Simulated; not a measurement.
# AlH₅SSn: one molecule under many settings

Aim: run AlH₅SSn under a spread of inputs, and see what each costs and gives.

Program: an electronic-structure code, Gaussian basis. Level of theory: the settings change from run to run. These are calculated values, not measurements.

## 1. The relaxed structure

The structure was relaxed beforehand with PBE0-D4 in a triple-zeta def2 set. Sn takes a core potential in def2 sets; no spin-orbit term is included.

SMILES `[AlH2][S][SnH3]`, 8 atoms, charge 0, spin multiplicity 1.

Atoms are counted from 1 here; the program's logs count them from 0.

Bond lengths: Al1–S2 2.170 Å, Al1–H4 1.586 Å, Al1–H5 1.579 Å, S2–Sn3 2.412 Å, Sn3–H6 1.704 Å, Sn3–H7 1.703 Å, Sn3–H8 1.704 Å. Angles: S2–Al1–H4 118.5°, S2–Al1–H5 118.1°, H4–Al1–H5 123.5°, Al1–S2–Sn3 98.8°, S2–Sn3–H6 109.1°, S2–Sn3–H7 105.1°, S2–Sn3–H8 109.1°, H6–Sn3–H7 111.2°, H6–Sn3–H8 110.8°, H7–Sn3–H8 111.2°.

## 2. B3LYP/def2-mTZVP

Options: charge +1, multiplicity 2, finite nuclei, D4 dispersion, high accuracy.

The input, in.yaml:

```yaml
crystal:
  periodic: [false, false, false]
  atoms:
    - {symbol: Al, position_ang: [-0.966736, 1.148595, -1.255983]}
    - {symbol: S, position_ang: [-1.236179, 0.537409, 0.809002]}
    - {symbol: Sn, position_ang: [0.700907, -0.882466, 1.031138]}
    - {symbol: H, position_ang: [0.287083, 0.591864, -2.051121]}
    - {symbol: H, position_ang: [-2.033969, 2.127120, -1.886750]}
    - {symbol: H, position_ang: [0.593256, -2.155023, -0.097513]}
    - {symbol: H, position_ang: [0.641617, -1.469310, 2.628939]}
    - {symbol: H, position_ang: [2.106319, 0.044711, 0.766287]}
basis:
  gaussian: {orbitals: def2-mTZVP, nuclear_model: gaussian}
total_charge: 1
magnetization: {spin_polarized: true, initial_magnetization: 1}
hamiltonian: {xc: {name: B3LYP}, dispersion: d4}
accuracy: high
```

Started as:

```sh
$ dft run in.yaml --threads 2 --pin off --events-out ev --progress --plain --max-ram 4352MiB
```

The log of the run:

```text
Functional definition: B3LYP
  name "B3LYP"
  cite "Stephens, Devlin, Chabalowski & Frisch, J. Phys. Chem. 98, 11623 (1994) doi:10.1021/j100096a001"
  cite "Becke, Phys. Rev. A 38, 3098 (1988) doi:10.1103/PhysRevA.38.3098"
  cite "Lee, Yang & Parr, Phys. Rev. B 37, 785 (1988) doi:10.1103/PhysRevB.37.785"
  cite "Vosko, Wilk & Nusair, Can. J. Phys. 58, 1200 (1980) doi:10.1139/p80-159"
  parameter a0 = 0.2
  parameter ax = 0.72
  parameter ac = 0.81
  exchange = (1 - a0 - ax)*slater_x + ax*b88_x + a0*exact_x
  correlation = (1 - ac)*vwn_rpa_c + ac*lyp_c
2032 factors; integrals over basis functions are off by at most 4.0e-9 eV
mean field evaluation 1: about -23334.3199 eV, gradient 2.6e1 eV
mean field evaluation 2: about -23316.6296 eV, gradient 5.4e1 eV
mean field evaluation 4: about -23339.3707 eV, gradient 6.6e0 eV
mean field evaluation 8: about -23339.8265 eV, gradient 3.4e-1 eV
mean field evaluation 16: about -23339.8275 eV, gradient 8.2e-4 eV
mean field evaluation 32: about -23339.8275 eV, gradient 4.4e-7 eV
mean field -23339.82754306 eV, -857.7228419041 hartree, gradient 2.5e-8 eV, S^2 0.755070; 5 other end points of the search recorded, 0 dependent functions left out
reference -23339.82759074 eV, -857.7228436563 hartree; 28, 27 occupied and 67, 68 virtual orbitals, 2032 factors
Total energy: -23340.10371707 eV, -857.7329911117 hartree
```

Wall time 16 s (2 threads of Arm Neoverse V1, shared host); peak memory 0.52 GiB.

⟨S²⟩ 0.755.

## 3. B3LYP5/def2-TZVPP

This run has atoms shaken by 0.08 Å.

The input, in.yaml:

```yaml
crystal:
  periodic: [false, false, false]
  atoms:
    - {symbol: Al, position_ang: [-1.110166, 1.258354, -1.172996]}
    - {symbol: S, position_ang: [-1.257889, 0.560401, 0.897623]}
    - {symbol: Sn, position_ang: [0.611036, -0.756883, 1.075395]}
    - {symbol: H, position_ang: [0.322214, 0.579437, -1.930884]}
    - {symbol: H, position_ang: [-1.988539, 2.075387, -2.021973]}
    - {symbol: H, position_ang: [0.666044, -2.078992, -0.106637]}
    - {symbol: H, position_ang: [0.508396, -1.429875, 2.824960]}
    - {symbol: H, position_ang: [2.073378, 0.113049, 0.774470]}
basis:
  gaussian: {orbitals: def2-TZVPP}
hamiltonian: {xc: {name: B3LYP5}}
output: {forces: true}
```

The command is unchanged.

The log of the run, shortened:

```text
Functional definition: B3LYP5
  name "B3LYP5"
  cite "Stephens, Devlin, Chabalowski & Frisch, J. Phys. Chem. 98, 11623 (1994) doi:10.1021/j100096a001"
  cite "Becke, Phys. Rev. A 38, 3098 (1988) doi:10.1103/PhysRevA.38.3098"
  cite "Lee, Yang & Parr, Phys. Rev. B 37, 785 (1988) doi:10.1103/PhysRevB.37.785"
  cite "Vosko, Wilk & Nusair, Can. J. Phys. 58, 1200 (1980) doi:10.1139/p80-159"
[...]
1316 factors; their error is unknown
[...]
mean field -23343.63036935 eV, -857.8625931928 hartree, gradient 1.7e-5 eV, S^2 0.000000; 0 other end points of the search recorded, 0 dependent functions left out
[...]
reference -23343.63067263 eV, -857.8626043379 hartree; 28, 28 occupied and 176, 176 virtual orbitals, 1316 factors
Total energy: -23343.63067263 eV, -857.8626043379 hartree
Atom 0 at    -1.110166     1.258354    -1.172996 Å, force     2.780825    -1.939584     0.039731 eV/Å
Atom 1 at    -1.257889     0.560401     0.897623 Å, force    -1.878285     1.347326    -0.210736 eV/Å
Atom 2 at     0.611036    -0.756883     1.075395 Å, force     1.845682    -2.162111     0.916356 eV/Å
Atom 3 at     0.322214     0.579437    -1.930884 Å, force    -1.288701     0.683993     0.648864 eV/Å
Atom 4 at    -1.988539     2.075387    -2.021973 Å, force    -1.236161     1.036587    -0.646419 eV/Å
Atom 5 at     0.666044    -2.078992    -0.106637 Å, force    -0.189415     0.453868     0.543809 eV/Å
Atom 6 at     0.508396    -1.429875     2.824960 Å, force     0.146070     0.574500    -1.507092 eV/Å
Atom 7 at     2.073378     0.113049     0.774470 Å, force    -0.180016     0.005420     0.215486 eV/Å
Dipole moment:    -0.046587     0.118255    -0.086472 e Å
```

Run time: 6 s. Hardware: 2 threads of Arm Neoverse V1, shared host; peak memory 0.53 GiB.

Largest force 3.391 eV/Å, dipole 0.74 D.

## 4. wB97M-V/def2-SVP

Set apart from the defaults: relativity set to scalar, the search for lower states set to light.

The input, in.yaml:

```yaml
crystal:
  periodic: [false, false, false]
  atoms:
    - {symbol: Al, position_ang: [-0.966736, 1.148595, -1.255983]}
    - {symbol: S, position_ang: [-1.236179, 0.537409, 0.809002]}
    - {symbol: Sn, position_ang: [0.700907, -0.882466, 1.031138]}
    - {symbol: H, position_ang: [0.287083, 0.591864, -2.051121]}
    - {symbol: H, position_ang: [-2.033969, 2.127120, -1.886750]}
    - {symbol: H, position_ang: [0.593256, -2.155023, -0.097513]}
    - {symbol: H, position_ang: [0.641617, -1.469310, 2.628939]}
    - {symbol: H, position_ang: [2.106319, 0.044711, 0.766287]}
basis:
  gaussian: {orbitals: def2-SVP}
hamiltonian: {xc: {name: wB97M-V}, pseudopotentials: {relativity: scalar}}
scf: {lower_state_search: light}
```

Launched as before.

The log of the run, shortened:

```text
Functional definition: wB97M-V
  name "wB97M-V"
  cite "Mardirossian & Head-Gordon, J. Chem. Phys. 144, 214110 (2016) doi:10.1063/1.4952647"
  cite "Becke, J. Chem. Phys. 107, 8554 (1997) doi:10.1063/1.475007"
  cite "Vydrov & Van Voorhis, J. Chem. Phys. 133, 244103 (2010) doi:10.1063/1.3521275"
  # Of w^i u^j: cxij and so on, Table III.
[...]
  gx(w, u) = 1 - cx + cx01*u + cx10*w
  gss(w, u) = css00 + css04*u^4 + css10*w + css20*w^2 + css43*w^4*u^3
  gos(w, u) = cos00 + cos10*w + (cos20 + cos21*u)*w^2 + (cos60 + cos61*u)*w^6
[...]
      + integral(e_c_pw_mod_opposite_spin*gos(b97_w_opposite, b97_u_opposite)) + vv10(b, c)
915 factors; integrals over basis functions are off by at most 9.1e-4 eV
297 factors; integrals over basis functions are off by at most 1.1e-5 eV
[...]
mean field -23374.57221749 eV, -858.9996851388 hartree, gradient 3.4e-5 eV, S^2 0.000000; 0 other end points of the search recorded, 0 dependent functions left out
reference -23374.57227220 eV, -858.9996871493 hartree; 28, 28 occupied and 59, 59 virtual orbitals, 915 factors
Total energy: -23374.57227220 eV, -858.9996871493 hartree
Relativity: scalar
```

Wall time 8 s (2 threads of Arm Neoverse V1, shared host); peak memory 0.27 GiB.

## 5. HF/def2-TZVPP

Options: atoms shaken by 0.15 Å, the search for lower states set to light.

The input, in.yaml:

```yaml
crystal:
  periodic: [false, false, false]
  atoms:
    - {symbol: Al, position_ang: [-1.112735, 0.949687, -0.964546]}
    - {symbol: S, position_ang: [-1.081881, 0.284419, 0.881291]}
    - {symbol: Sn, position_ang: [0.821911, -1.042289, 1.143960]}
    - {symbol: H, position_ang: [0.150094, 0.481383, -2.147470]}
    - {symbol: H, position_ang: [-1.849686, 2.091959, -1.704594]}
    - {symbol: H, position_ang: [0.619251, -2.229104, -0.032464]}
    - {symbol: H, position_ang: [0.747455, -1.431518, 2.579614]}
    - {symbol: H, position_ang: [2.070330, 0.117752, 0.650587]}
basis:
  gaussian: {orbitals: def2-TZVPP}
hamiltonian: {xc: {name: HF}}
scf: {lower_state_search: light}
```

Same command.

The log of the run:

```text
Functional definition: HF
  name "HF"
  cite "Fock, Z. Phys. 61, 126 (1930) doi:10.1007/BF01340294"
  parent pbe
  exchange = exact_x
  correlation = 0
1511 factors; their error is unknown
mean field evaluation 1: about -23283.4698 eV, gradient 1.8e1 eV
mean field evaluation 2: about -23284.6452 eV, gradient 7.1e0 eV
mean field evaluation 4: about -23284.7942 eV, gradient 3.4e-1 eV
mean field evaluation 8: about -23285.1780 eV, gradient 7.0e-1 eV
mean field -23285.17840091 eV, -855.7145229725 hartree, gradient 1.9e-5 eV, S^2 0.000000; 0 other end points of the search recorded, 0 dependent functions left out
reference -23285.17840091 eV, -855.7145229725 hartree; 28, 28 occupied and 176, 176 virtual orbitals, 1511 factors
Total energy: -23285.17840091 eV, -855.7145229725 hartree
```

It took 1.7 s on 2 threads of Arm Neoverse V1, shared host; peak memory 0.4 GiB.

## 6. r2SCAN0/def2-mTZVP

Options: atoms shaken by 0.03 Å, D3(BJ) dispersion, relativity set to none.

The input, in.yaml:

```yaml
crystal:
  periodic: [false, false, false]
  atoms:
    - {symbol: Al, position_ang: [-0.940958, 1.159109, -1.265308]}
    - {symbol: S, position_ang: [-1.246578, 0.545560, 0.834610]}
    - {symbol: Sn, position_ang: [0.677301, -0.874024, 1.034543]}
    - {symbol: H, position_ang: [0.268599, 0.546508, -2.035120]}
    - {symbol: H, position_ang: [-2.045881, 2.074489, -1.831666]}
    - {symbol: H, position_ang: [0.607432, -2.150916, -0.167362]}
    - {symbol: H, position_ang: [0.605623, -1.459997, 2.598943]}
    - {symbol: H, position_ang: [2.122539, 0.031625, 0.756708]}
basis:
  gaussian: {orbitals: def2-mTZVP}
hamiltonian: {xc: {name: r2SCAN0}, dispersion: d3bj, pseudopotentials: {relativity: none}}
```

Same command.

The log of the run, shortened:

```text
Warning: the engine holds no damping parameters fitted to this dispersion correction and functional, so the run takes those fitted to r2scan0 beside the three-body term, which d3bj leaves out (hamiltonian.dispersion, under Limitations)
Functional definition: r2SCAN0
  name "r2SCAN0"
  cite "Bursch, Neugebauer, Ehlert & Grimme, J. Chem. Phys. 156, 134105 (2022) doi:10.1063/5.0086040"
  cite "Furness, Kaplan, Ning, Perdew & Sun, J. Phys. Chem. Lett. 11, 8208 (2020) doi:10.1021/acs.jpclett.0c02405"
  cite "Furness, Kaplan, Ning, Perdew & Sun, J. Phys. Chem. Lett. 11, 9248 (2020) doi:10.1021/acs.jpclett.0c03077"
  parent r2scan
[...]
999 factors; integrals over basis functions are off by at most 8.6e-4 eV
[...]
mean field -23345.75362273 eV, -857.9406213151 hartree, gradient 2.1e-5 eV, S^2 0.000000; 0 other end points of the search recorded, 0 dependent functions left out
reference -23345.75363617 eV, -857.9406218089 hartree; 28, 28 occupied and 67, 67 virtual orbitals, 999 factors
Total energy: -23345.81961215 eV, -857.9430463815 hartree
```

Wall time 3.6 s (2 threads of Arm Neoverse V1, shared host).

(Part 1 of 2 ends here.)
